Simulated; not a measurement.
# Cd3HgO4: a closer look at a trial structure

This session takes a relaxed cell of Cd3HgO4 and sets out to compute bands, density of states and charges, tighten the relaxation and compute its phonons.

Computed with an electronic-structure code (DFT PBE, scalar-relativistic, plane waves, PAW, unless a step's input says otherwise).

1 further run of the same task is left out (it didn't finish).

## Step 1: The system as given

Symmetry: Pm-3m, No. 221, cubic system. The conventional cell has a = 4.809 Å, b = 4.809 Å, c = 4.809 Å, α = 90.00°, β = 90.00°, γ = 90.00°. Cd (site symmetry 4/mmm) is surrounded by 6 O at 2.40 Å. Hg (site symmetry m-3m) is surrounded by 6 O at 2.40 Å. Around O (site symmetry 4/mmm) lie 4 Cd at 2.40 Å and 2 Hg at 2.40 Å. Around O (site symmetry m-3m) lie 6 Cd at 2.40 Å.

Coordinates:

```cif
data_structure
_symmetry_space_group_name_H-M 'P 1'
_symmetry_Int_Tables_number 1
_cell_length_a 4.8090
_cell_length_b 4.8090
_cell_length_c 4.8090
_cell_angle_alpha 90.000
_cell_angle_beta 90.000
_cell_angle_gamma 90.000
_cell_volume 111.21
loop_
_atom_site_label
_atom_site_type_symbol
_atom_site_fract_x
_atom_site_fract_y
_atom_site_fract_z
_atom_site_occupancy
Cd1 Cd 0.50000 0.00000 0.50000 1
Cd2 Cd 0.50000 0.50000 0.00000 1
Cd3 Cd 0.00000 0.50000 0.50000 1
Hg1 Hg 0.00000 0.00000 0.00000 1
O1 O 0.00000 0.50000 0.00000 1
O2 O 0.50000 0.50000 0.50000 1
O3 O 0.00000 0.00000 0.50000 1
O4 O 0.50000 0.00000 0.00000 1
```

The cell was relaxed beforehand at this level, from a generated guess; it is a trial structure. At a tolerance of 0.05 Å it has space group Pm-3m (No. 221); it has 13.90 Å³/atom, an uncorrected energy of -0.78 eV/atom over the elements.

## Step 2: Bands, states and charges

The input, input.yaml:

```yaml
crystal:
  lattice:
    - [4.8089571813, 0.0, 0.0]
    - [0.0, 4.8089571813, 0.0]
    - [0.0, 0.0, 4.8089571813]
  atoms:
    - { symbol: Cd, position: [0.5, 0.0, 0.5] }
    - { symbol: Cd, position: [0.5, 0.5, 0.0] }
    - { symbol: Cd, position: [0.0, 0.5, 0.5] }
    - { symbol: Hg, position: [0.0, 0.0, 0.0] }
    - { symbol: O, position: [0.0, 0.5, 0.0] }
    - { symbol: O, position: [0.5, 0.5, 0.5] }
    - { symbol: O, position: [0.0, 0.0, 0.5] }
    - { symbol: O, position: [0.5, 0.0, 0.0] }
basis:
  ecutwfc: 420
kpoints:
  mp_grid: { grid: [8, 8, 8] }
  band_path:
    path:
      - [[0.0, 0.0, 0.0], [0.0, 0.5, 0.0], [0.5, 0.5, 0.0], [0.0, 0.0, 0.0], [0.5, 0.5, 0.5], [0.0, 0.5, 0.0]]
      - [[0.5, 0.5, 0.5], [0.5, 0.5, 0.0]]
    npoints: 14
hamiltonian:
  xc: pbe
scf:
  occupations: { method: gaussian, width: 0.1 }
  n_extra_bands: 20
output:
  forces: true
  stress: true
  eigenvalues: true
  populations: true
  dos: { projected: true, de: 0.02, nscf_kmesh: { grid: [10, 10, 10] } }
  bader: true
```

Launch:

```
$ dft run input.yaml --threads 1 --pin off --max-ram 2560MiB --backend cpu --events-out ev --progress --plain --runs-dir out
```

Log:

```text
Warning: RAYON_NUM_THREADS=1 ignored (pool sized by the plan → 1); use --threads N
scf.n_extra_bands = 20 over 52 filled bands (N_el = 104.0): the run solves 72 bands
Engine: dft, x86_64-unknown-linux-gnu
Pseudopotentials: kind: paw
Pseudopotential: Cd, paw, valence charge 20, recommended cutoff 420 eV (normal), Cd.paw
Pseudopotential: Hg, paw, valence charge 20, recommended cutoff 420 eV (normal), Hg.paw
Pseudopotential: O, paw, valence charge 6, recommended cutoff 420 eV (normal), O.paw
Functional definition: PBE
  parameter kappa = 0.804
  parameter beta = 0.06672455060314922
  exchange = pbe_x(kappa = kappa, mu = beta*pi^2/3)
  correlation = pbe_c(beta = beta)
Crystal: 8 atoms, lattice volume = 111.212 Å³
Basis set: ecut = 420 eV, 2109 PW (Γ), exchange–correlation on 72×72×72 points (8 copies of the dense FFT grid, shifted against one another)
Bands: 72, of which v1, the nominal top of the filled ones, is band 52 counted from 1 (51 counted from 0)
Symmetry: 48 space group operations
Space group: Pm-3m (ITA 221), of the structure as read, at distance tolerance 4.8e-5 Å
k-points: 35 of 512
Non-local potential: Cd, projectors of the file, l = 0: 3, l = 1: 2, l = 2: 2, l = 3: 1
Non-local potential: Hg, projectors of the file, l = 0: 3, l = 1: 2, l = 2: 2, l = 3: 1
Non-local potential: O, projectors of the file, l = 0: 2, l = 1: 2, l = 2: 1
PAW form: soft (Blöchl's): semilocal exchange-correlation on the pseudo side does not see the compensation charge
PAW one-centre angular grid: Cd, 590 points (default); XC on 64 Gauss nodes
PAW one-centre angular grid: Hg, 590 points (default); XC on 64 Gauss nodes
PAW one-centre angular grid: O, 110 points (default); XC on 64 Gauss nodes
Initial density: superposition of atomic densities (neutral atoms: chi_scale 0, normalization atom), corrected by the library's trained network
Initial wavefunctions: pseudopotential atomic-orbital guess
Functional: x = pbe(κ = 0.804, μ = 0.2195149727645171), c = pbe(β = 0.06672455060314922)
SCF iter   1: F=—  HF=-40842.951869 eV  |F-HF|=—  |Δ(HF+E_count)|=         —  Δρ=2.55e-3  dr2=9.83e-3  ethr=1.77e-3  ⟨swp⟩=5.0  Hψ=8537  notcnv=0  defer=171
preconditioner: auto → Resta (q_TF=auto, 2.698 Å⁻¹)  ε∞=4.4  [insulator: Δε(μ)=0.122 eV  Ē_g=16.207 eV  σ=0.100 eV  W_gap=0.60  n_scr=32 (ndim 8)  ℏωp=29.9 eV  f_vac=0.003  D(μ)=0.72/eV (n_scr^D=0)  ε∞_Penn≈4.4]
SCF iter   2: F=—  HF=-40842.952614 eV  |F-HF|=—  |Δ(HF+E_count)|=   7.46e-4  Δρ=1.39e-3  dr2=3.85e-3  ethr=9.45e-6  ⟨swp⟩=2.0  Hψ=3157  notcnv=0  defer=211
SCF iter   3: F=—  HF=-40842.951774 eV  |F-HF|=—  |Δ(HF+E_count)|=   8.41e-4  Δρ=2.51e-4  dr2=2.04e-4  ethr=3.70e-6  ⟨swp⟩=2.0  Hψ=2410  notcnv=0  defer=211
SCF iter   4: F=—  HF=-40842.951702 eV  |F-HF|=—  |Δ(HF+E_count)|=   7.12e-5  Δρ=9.91e-5  dr2=1.42e-5  ethr=1.96e-7  ⟨swp⟩=2.2  Hψ=3072  notcnv=0  defer=211
SCF iter   5: F=—  HF=-40842.951559 eV  |F-HF|=—  |Δ(HF+E_count)|=   1.44e-4  Δρ=3.41e-5  dr2=9.74e-7  ethr=1.36e-8  ⟨swp⟩=2.0  Hψ=3276  notcnv=0  defer=211
SCF iter   6: F=-40842.951559 eV  HF=-40842.951559 eV  |F-HF|=1.24e-8  |Δ(HF+E_count)|=   8.94e-8  Δρ=1.04e-5  dr2=8.94e-8  ethr=9.62e-11  ⟨swp⟩=11.8  Hψ=13237  notcnv=0
SCF 1 converged in 6 iterations: F = -40842.951559 eV  dr2 = 8.94e-8
NSCF: frozen V_eff on 86 k-points
NSCF: frozen V_eff on 56 k-points
SCF converged after 6 iterations
Free energy (F): -40842.951559 eV
Harris-Foulkes:  -40842.951559 eV  (|F-HF|=1.24e-8)
Internal energy: -40842.947802 eV  (E = F + TS)
E sigma→0 (E₀):  -40842.949680 eV
Entropy (-TS):   -0.003757 eV (-0.470 meV/atom)
Fermi energy:    12.442192 eV
--- Per-component energies (eV) ---
  E_band       = -1493.781835
  E_kinetic    = 2809.964758
  E_local      = -12066.300151  (includes V_loc(G=0)·N_el)
  E_nonlocal   = 374.537139
  E_hartree    = 5448.928524
  E_xc         = -1041.811184
  E_vxc        = -1298.679355  (∫ρ·V_xc dr)
  E_paw        = -22830.659008  (= ΣΔE_a)
  E_vpaw       = -2211.186050  (= ΣTr[D̂ρ^β])
  E_aug_tail   = 0.010467  (compensation charges beyond the density's cutoff)
  E_ewald      = -13537.618349
  E_smearing   = -0.003757  (= −TS)
  E_closure    = 0.000000  (closes the sum)
  Σ components = -40842.951559   (vs F -40842.951559, Δ=0.00e0)
--- Forces (eV/Å), atoms counted from 1 ---
  atom   1  Cd     0.00000000    -0.00000000    -0.00000000
  atom   2  Cd     0.00000000     0.00000000    -0.00000000
  atom   3  Cd     0.00000000    -0.00000000    -0.00000000
  atom   4  Hg    -0.00000000     0.00000000    -0.00000000
  atom   5  O      0.00000000     0.00000000     0.00000000
  atom   6  O      0.00000000    -0.00000000    -0.00000000
  atom   7  O      0.00000000     0.00000000    -0.00000000
  atom   8  O     -0.00000000    -0.00000000     0.00000000
  max |Σ_I F_I| component: 2.81e-28 eV/Å
--- Stress (GPa, compression-positive) ---
        0.029729      -0.000000       0.000000
        0.000000       0.029729       0.000000
        0.000000       0.000000       0.029729
  P = ⅓ Tr σ = 0.0297 GPa (0.297 kbar)
--- Band table (eV; the first three rows and the last of 35) ---
  k-point 0: bands = ["-100.8983", "-88.5488", "-88.5481", "-88.5481", "-49.6452", "-49.6452", "-49.6452", "-49.6418", "-49.6418", "-49.6418", "-49.6365", "-49.6365", "-49.6365", "-49.4084", "-49.4084", "-49.4084", "-5.1730", "-4.6369", "-4.6369", "-4.5014", "4.9529", "4.9529", "4.9529", "5.3844", "5.3844", "5.3844", "5.5633", "5.5633", "5.7222", "5.8211", "5.8211", "5.8211", "5.8796", "5.8796", "6.0508", "7.1726", "7.1726", "7.1726", "7.5842", "7.5842", "7.9333", "7.9333", "7.9333", "9.7513", "9.7513", "9.7513", "9.7670", "9.7670", "9.7670", "10.6389", "10.6389", "10.6389", "10.8112", "14.1200", "15.4647", "15.4647", "20.0047", "20.0047", "20.0047", "23.2127", "23.2127", "23.2127", "24.5029", "24.5029", "24.5029", "24.6106", "24.6106", "24.6106", "26.1637", "28.8014", "28.8014", "28.8014"]
  k-point 1: bands = ["-100.8983", "-88.5487", "-88.5481", "-88.5481", "-49.6450", "-49.6450", "-49.6449", "-49.6419", "-49.6419", "-49.6419", "-49.6368", "-49.6367", "-49.6367", "-49.4084", "-49.4084", "-49.4084", "-5.1415", "-4.6379", "-4.6254", "-4.4951", "4.9641", "4.9678", "4.9678", "5.3736", "5.3847", "5.3847", "5.4849", "5.5664", "5.6547", "5.7624", "5.7637", "5.7637", "5.8211", "5.8337", "5.9921", "7.0649", "7.0649", "7.1628", "7.1712", "7.5818", "8.1020", "8.1020", "8.2638", "9.7345", "9.7345", "9.8056", "9.8155", "9.8231", "9.8231", "10.0362", "10.6321", "10.6321", "11.7328", "14.3731", "15.6173", "15.6901", "20.0125", "20.0196", "20.0196", "22.5609", "22.5609", "23.2555", "24.2086", "24.3035", "24.5580", "24.5580", "25.3834", "25.3834", "25.8232", "27.6340", "27.6340", "28.1381"]
  k-point 2: bands = ["-100.8983", "-88.5487", "-88.5482", "-88.5481", "-49.6446", "-49.6446", "-49.6442", "-49.6420", "-49.6420", "-49.6419", "-49.6376", "-49.6370", "-49.6370", "-49.4085", "-49.4084", "-49.4084", "-5.0556", "-4.6539", "-4.5972", "-4.4751", "4.9940", "5.0141", "5.0141", "5.2921", "5.3448", "5.3824", "5.3824", "5.4251", "5.4386", "5.5888", "5.6257", "5.6257", "5.7929", "5.8212", "5.9672", "6.5899", "6.8851", "6.8851", "7.1677", "7.5777", "8.4492", "8.4492", "8.6354", "9.5025", "9.6497", "9.6497", "9.9173", "9.9878", "9.9878", "10.0510", "10.6051", "10.6051", "12.8956", "14.9812", "15.9945", "16.2942", "20.0798", "20.0798", "20.1558", "21.6947", "21.6947", "23.3827", "23.4530", "23.5194", "24.6063", "24.6063", "25.2092", "26.0862", "26.4776", "26.4776", "26.8059", "26.8059"]
  k-point 34: bands = ["-100.8983", "-88.5483", "-88.5483", "-88.5483", "-49.6457", "-49.6457", "-49.6457", "-49.6456", "-49.6390", "-49.6390", "-49.6390", "-49.6357", "-49.6357", "-49.4084", "-49.4084", "-49.4084", "-4.5075", "-4.5075", "-4.5075", "-4.3512", "4.3266", "4.6248", "4.6248", "4.6248", "4.7641", "4.7641", "4.7641", "4.8730", "4.8730", "4.8730", "5.2435", "5.2435", "5.7051", "5.7051", "5.7051", "6.2923", "6.2923", "6.6714", "6.6714", "6.6714", "7.6082", "8.6807", "8.6807", "8.6807", "11.7439", "11.7439", "11.7439", "11.8683", "11.8683", "11.8683", "12.5719", "12.5719", "16.1973", "16.1973", "16.1973", "16.2299", "17.5204", "18.6606", "18.6606", "18.6606", "23.2987", "23.2987", "23.2987", "23.3813", "23.3813", "23.4892", "23.4892", "23.4892", "28.3467", "29.1638", "29.1638", "29.1638"]
--- Löwdin populations: 8 sites ---
  site symbol       q [e]
     0     Cd     18.6632
     1     Cd     18.6632
     2     Cd     18.6632
     3     Hg     18.8029
     4      O      7.1116
     5      O      7.1644
     6      O      7.1116
     7      O      7.1116
  spilling = 0.006808 (of n_electrons = 104.000000)
--- Bader charges: 8 sites ---
  site symbol  charge [e]  shift [e]
     0     Cd      1.1766     0.0024
     1     Cd      1.1766     0.0024
     2     Cd      1.1766     0.0024
     3     Hg      0.8859     0.0019
     4      O     -1.0813     0.0022
     5      O     -1.1718     0.0024
     6      O     -1.0813     0.0022
     7      O     -1.0813     0.0022
  estimated error of the sums over rays = 4.5e-4 e
```

It took 46 s on 1 thread of Intel Xeon 6975P-C (Granite Rapids), shared host; peak memory 0.67 GiB.

Site by site:

| atom | Löwdin electrons | Bader charge (e) | Bader volume (Å³) |
| --- | --- | --- | --- |
| Cd1 | 18.66 | +1.18 | 14.9 |
| Cd2 | 18.66 | +1.18 | 14.9 |
| Cd3 | 18.66 | +1.18 | 14.9 |
| Hg4 | 18.80 | +0.89 | 17.7 |
| O5 | 7.11 | -1.08 | 12.0 |
| O6 | 7.16 | -1.17 | 12.8 |
| O7 | 7.11 | -1.08 | 12.0 |
| O8 | 7.11 | -1.08 | 12.0 |

The Löwdin counts miss 0.71 of the 104 electrons, which the atomic orbitals do not span, so they are no charges.

bands.tsv at the labelled points (eV, zero at the Fermi level; the bands nearest the Fermi level):

| point | band 49 | band 50 | band 51 | band 52 | band 53 | band 54 | band 55 | band 56 |
| --- | --- | --- | --- | --- | --- | --- | --- | --- |
| Γ | -2.67 | -1.80 | -1.80 | -1.80 | -1.63 | 1.68 | 3.02 | 3.02 |
| X | -2.15 | -2.15 | -1.96 | -1.96 | 2.38 | 2.67 | 4.36 | 4.96 |
| M | -0.80 | -0.74 | -0.74 | 0.07 | 3.71 | 4.28 | 4.28 | 4.28 |
| Γ | -2.67 | -1.80 | -1.80 | -1.80 | -1.63 | 1.68 | 3.02 | 3.02 |
| R | -0.57 | -0.57 | 0.13 | 0.13 | 3.75 | 3.75 | 3.75 | 3.79 |
| X | -2.15 | -2.15 | -1.96 | -1.96 | 2.38 | 2.67 | 4.36 | 4.96 |
| R | -0.57 | -0.57 | 0.13 | 0.13 | 3.75 | 3.75 | 3.75 | 3.79 |
| M | -0.80 | -0.74 | -0.74 | 0.07 | 3.71 | 4.28 | 4.28 | 4.28 |

States per cell in windows of 1 eV, from dos.tsv and pdos.tsv (zero at the Fermi level):

```
from  to  total  Cd 5s  Cd 4d  Hg 5d  O 2p
  -8  -7  21.92   0.19  19.34   0.58  1.64
  -7  -6   9.82   0.01   7.93   1.28  0.49
  -6  -5   8.15   0.12   0.96   6.12  0.81
  -5  -4   1.70   0.02   0.20   0.22  0.85
  -4  -3   6.75   1.15   0.49   0.91  3.72
  -3  -2   5.65   0.10   0.25   0.24  4.77
  -2  -1   7.38   0.05   0.47   0.26  6.35
  -1   0   2.61   0.02   0.14   0.27  2.10
   0   1   0.27   0.05   0.00   0.01  0.13
   1   2   0.52   0.13   0.00   0.01  0.22
   2   3   1.35   0.37   0.01   0.01  0.47
   3   4   2.43   1.05   0.01   0.01  0.62
   4   5   2.81   1.45   0.01   0.00  0.61
   5   6   1.12   0.42   0.00   0.00  0.22
```

A further 40 or so states lie below the table's range.

## Step 3: Tight relaxation for the response runs, on the response runs' mesh and smearing

The input, input.yaml:

```yaml
crystal:
  lattice:
    - [4.8089571813, 0.0, 0.0]
    - [0.0, 4.8089571813, 0.0]
    - [0.0, 0.0, 4.8089571813]
  atoms:
    - { symbol: Cd, position: [0.5, 0.0, 0.5] }
    - { symbol: Cd, position: [0.5, 0.5, 0.0] }
    - { symbol: Cd, position: [0.0, 0.5, 0.5] }
    - { symbol: Hg, position: [0.0, 0.0, 0.0] }
    - { symbol: O, position: [0.0, 0.5, 0.0] }
    - { symbol: O, position: [0.5, 0.5, 0.5] }
    - { symbol: O, position: [0.0, 0.0, 0.5] }
    - { symbol: O, position: [0.5, 0.0, 0.0] }
basis:
  ecutwfc: 420
kpoints:
  mp_grid: { grid: [8, 8, 8] }
hamiltonian:
  xc: pbe
scf:
  occupations: { method: fermi_dirac, width: 0.15 }
output:
  forces: true
  stress: true
  eigenvalues: true
relax:
  adjacent_minimum: "off"
  f_tol: 0.001
  max_steps: 60
  cell: { stress_tol: 0.01 }
```

Launch:

```
$ dft run input.yaml --threads 1 --pin off --max-ram 2560MiB --backend cpu --events-out ev --progress --plain --runs-dir out
```

Log, cut to the lines that bear on the results:

```text
Warning: RAYON_NUM_THREADS=1 ignored (pool sized by the plan → 1); use --threads N
band count auto-derived: 64 (N_el = 104.0; filled up to band 52; 63 by the electrons, moments and atoms)
[...]
Pseudopotentials: kind: paw
Pseudopotential: Cd, paw, valence charge 20, recommended cutoff 420 eV (normal), Cd.paw
Pseudopotential: Hg, paw, valence charge 20, recommended cutoff 420 eV (normal), Hg.paw
Pseudopotential: O, paw, valence charge 6, recommended cutoff 420 eV (normal), O.paw
Functional definition: PBE
[...]
Crystal: 8 atoms, lattice volume = 111.212 Å³
Basis set: ecut = 420 eV, 2109 PW (Γ), exchange–correlation on 72×72×72 points (8 copies of the dense FFT grid, shifted against one another)
Bands: 64, of which v1, the nominal top of the filled ones, is band 52 counted from 1 (51 counted from 0)
Symmetry: 48 space group operations
[...]
--- Relaxed structure (3 steps of the walk, 3 accepted, 1 SCFs on fresh bases) ---
  F+E_penalty+E_count = -40842.97780202 eV   max|allowed force component| = 2.531e-29 eV/Å   (the final SCF, on the basis selected at the relaxed cell)
  cell:  # Å, volume = 111.2829 Å³
    - [4.809975557098764, -1.0271626370065257e-33, -1.6049416203226965e-35]
    - [-1.0271626370065257e-33, 4.809975557098764, -1.6049416203226965e-35]
    - [-1.6049416203226965e-35, -1.6049416203226965e-35, 4.809975557098764]
  atoms:
    - { symbol: Cd, position: [0.5, 6.874835230600852e-40, 0.5] }
    - { symbol: Cd, position: [0.5, 0.5, 1.5913968838543877e-40] }
    - { symbol: Cd, position: [-1.6232240524062787e-40, 0.5, 0.5] }
    - { symbol: Hg, position: [3.723867364290597e-40, 7.638701157197444e-41, 6.365580250533754e-42] }
    - { symbol: O, position: [2.959996581042508e-40, 0.5, -9.548380088869273e-41] }
    - { symbol: O, position: [0.5, 0.5, 0.5] }
    - { symbol: O, position: [6.683856265680567e-41, 1.7823645341898942e-40, 0.5] }
    - { symbol: O, position: [0.5, 2.8008574959421603e-40, 6.365580251051246e-42] }
```

Run time: 31 s. Hardware: 1 thread of Intel Xeon 6975P-C (Granite Rapids), shared host; peak memory 0.53 GiB.

Relaxation path:

| step | energy from step 1 (eV/cell) | largest force component (eV/Å) | pressure (GPa) | volume (Å³) |
| --- | --- | --- | --- | --- |
| 1 | 0.0000 | 0.0000 | 0.08 | 111.21 |
| 2 | 0.0003 | 0.0000 | -0.04 | 111.32 |
| 3 | 0.0002 | 0.0000 | 0.00 | 111.28 |
| 4 | -0.0002 | 0.0000 | 0.00 | 111.28 |

Step 1 is the start. Step 4 repeats the geometry before it on a plane-wave basis chosen anew for that cell, so its energy need not be comparable with the rows above.

|  | before | after | change |
| --- | --- | --- | --- |
| a (Å) | 4.809 | 4.810 | 0.0 % |
| b (Å) | 4.809 | 4.810 | 0.0 % |
| c (Å) | 4.809 | 4.810 | 0.0 % |
| volume (Å³/atom) | 13.90 | 13.91 | +0.1 % |
| shortest distance (Å) | 2.404 | 2.405 | 0.0 % |
| space group (0.01 Å) | Pm-3m | Pm-3m | same |

Forces and stress were held to the start's 48 operations: a distortion of lower symmetry was not tested.

## Step 4: A further run, with the input changed

input.yaml, as its differences from that of step 3:

```diff
@@ -22,10 +22,11 @@
   occupations: { method: fermi_dirac, width: 0.15 }
+  max_iter: 50
 output:
   forces: true
+  eigenvalues: true
   stress: true
-  eigenvalues: true
 relax:
   adjacent_minimum: "off"
-  f_tol: 0.001
-  max_steps: 60
+  f_tol: 1.0e-09
+  max_steps: 30
   cell: { stress_tol: 0.01 }
```

Launch:

```
$ dft run input.yaml --threads 1 --pin off --max-ram 2560MiB --backend cpu --events-out ev --progress --plain --runs-dir out
```

Log, cut to the lines that bear on the results:

```text
Warning: RAYON_NUM_THREADS=1 ignored (pool sized by the plan → 1); use --threads N
[...]
band count auto-derived: 64 (N_el = 104.0; filled up to band 52; 63 by the electrons, moments and atoms)
[...]
Pseudopotentials: kind: paw
Pseudopotential: Cd, paw, valence charge 20, recommended cutoff 420 eV (normal), Cd.paw
Pseudopotential: Hg, paw, valence charge 20, recommended cutoff 420 eV (normal), Hg.paw
Pseudopotential: O, paw, valence charge 6, recommended cutoff 420 eV (normal), O.paw
Functional definition: PBE
[...]
Crystal: 8 atoms, lattice volume = 111.212 Å³
Basis set: ecut = 420 eV, 2109 PW (Γ), exchange–correlation on 72×72×72 points (8 copies of the dense FFT grid, shifted against one another)
Bands: 64, of which v1, the nominal top of the filled ones, is band 52 counted from 1 (51 counted from 0)
Symmetry: 48 space group operations
[...]
--- Relaxed structure (3 steps of the walk, 3 accepted, 1 SCFs on fresh bases) ---
  F+E_penalty+E_count = -40842.97780202 eV   max|allowed force component| = 2.531e-29 eV/Å   (the final SCF, on the basis selected at the relaxed cell)
  cell:  # Å, volume = 111.2829 Å³
    - [4.809975557098764, -1.0271626370065257e-33, -1.6049416203226965e-35]
    - [-1.0271626370065257e-33, 4.809975557098764, -1.6049416203226965e-35]
    - [-1.6049416203226965e-35, -1.6049416203226965e-35, 4.809975557098764]
  atoms:
    - { symbol: Cd, position: [0.5, 6.874835230600852e-40, 0.5] }
    - { symbol: Cd, position: [0.5, 0.5, 1.5913968838543877e-40] }
    - { symbol: Cd, position: [-1.6232240524062787e-40, 0.5, 0.5] }
    - { symbol: Hg, position: [3.723867364290597e-40, 7.638701157197444e-41, 6.365580250533754e-42] }
    - { symbol: O, position: [2.959996581042508e-40, 0.5, -9.548380088869273e-41] }
    - { symbol: O, position: [0.5, 0.5, 0.5] }
    - { symbol: O, position: [6.683856265680567e-41, 1.7823645341898942e-40, 0.5] }
    - { symbol: O, position: [0.5, 2.8008574959421603e-40, 6.365580251051246e-42] }
```

Run time: 30 s. Hardware: 1 thread of Intel Xeon 6975P-C (Granite Rapids), shared host; peak memory 0.52 GiB.

## Step 5: Checking the result

The program finished normally. Convergence says nothing about whether the input makes sense.

The suspect setting: relax.f_tol is 1.0e-09. The risk: force tolerance out of reach. Here it did no harm, as the sound run's energy shows (within 1 meV an atom).

The way back: set relax.f_tol to 0.001.

| run | ending | energy change | pressure (GPa) | gap (eV) | force (eV/Å) | cycles | time |
| --- | --- | --- | --- | --- | --- | --- | --- |
| step 3 | converged | 0 | 0.0 | 0.00 | 0.00 | 30 | 31 s |
| altered | converged | 0.0 meV/atom | 0.0 | 0.00 | 0.00 | 30 | 30 s |

Energy and cycle count are those of the reference, so the change (convergence setting) left the result and the number of cycles as they were.

(Continued in part 2 of 2.)
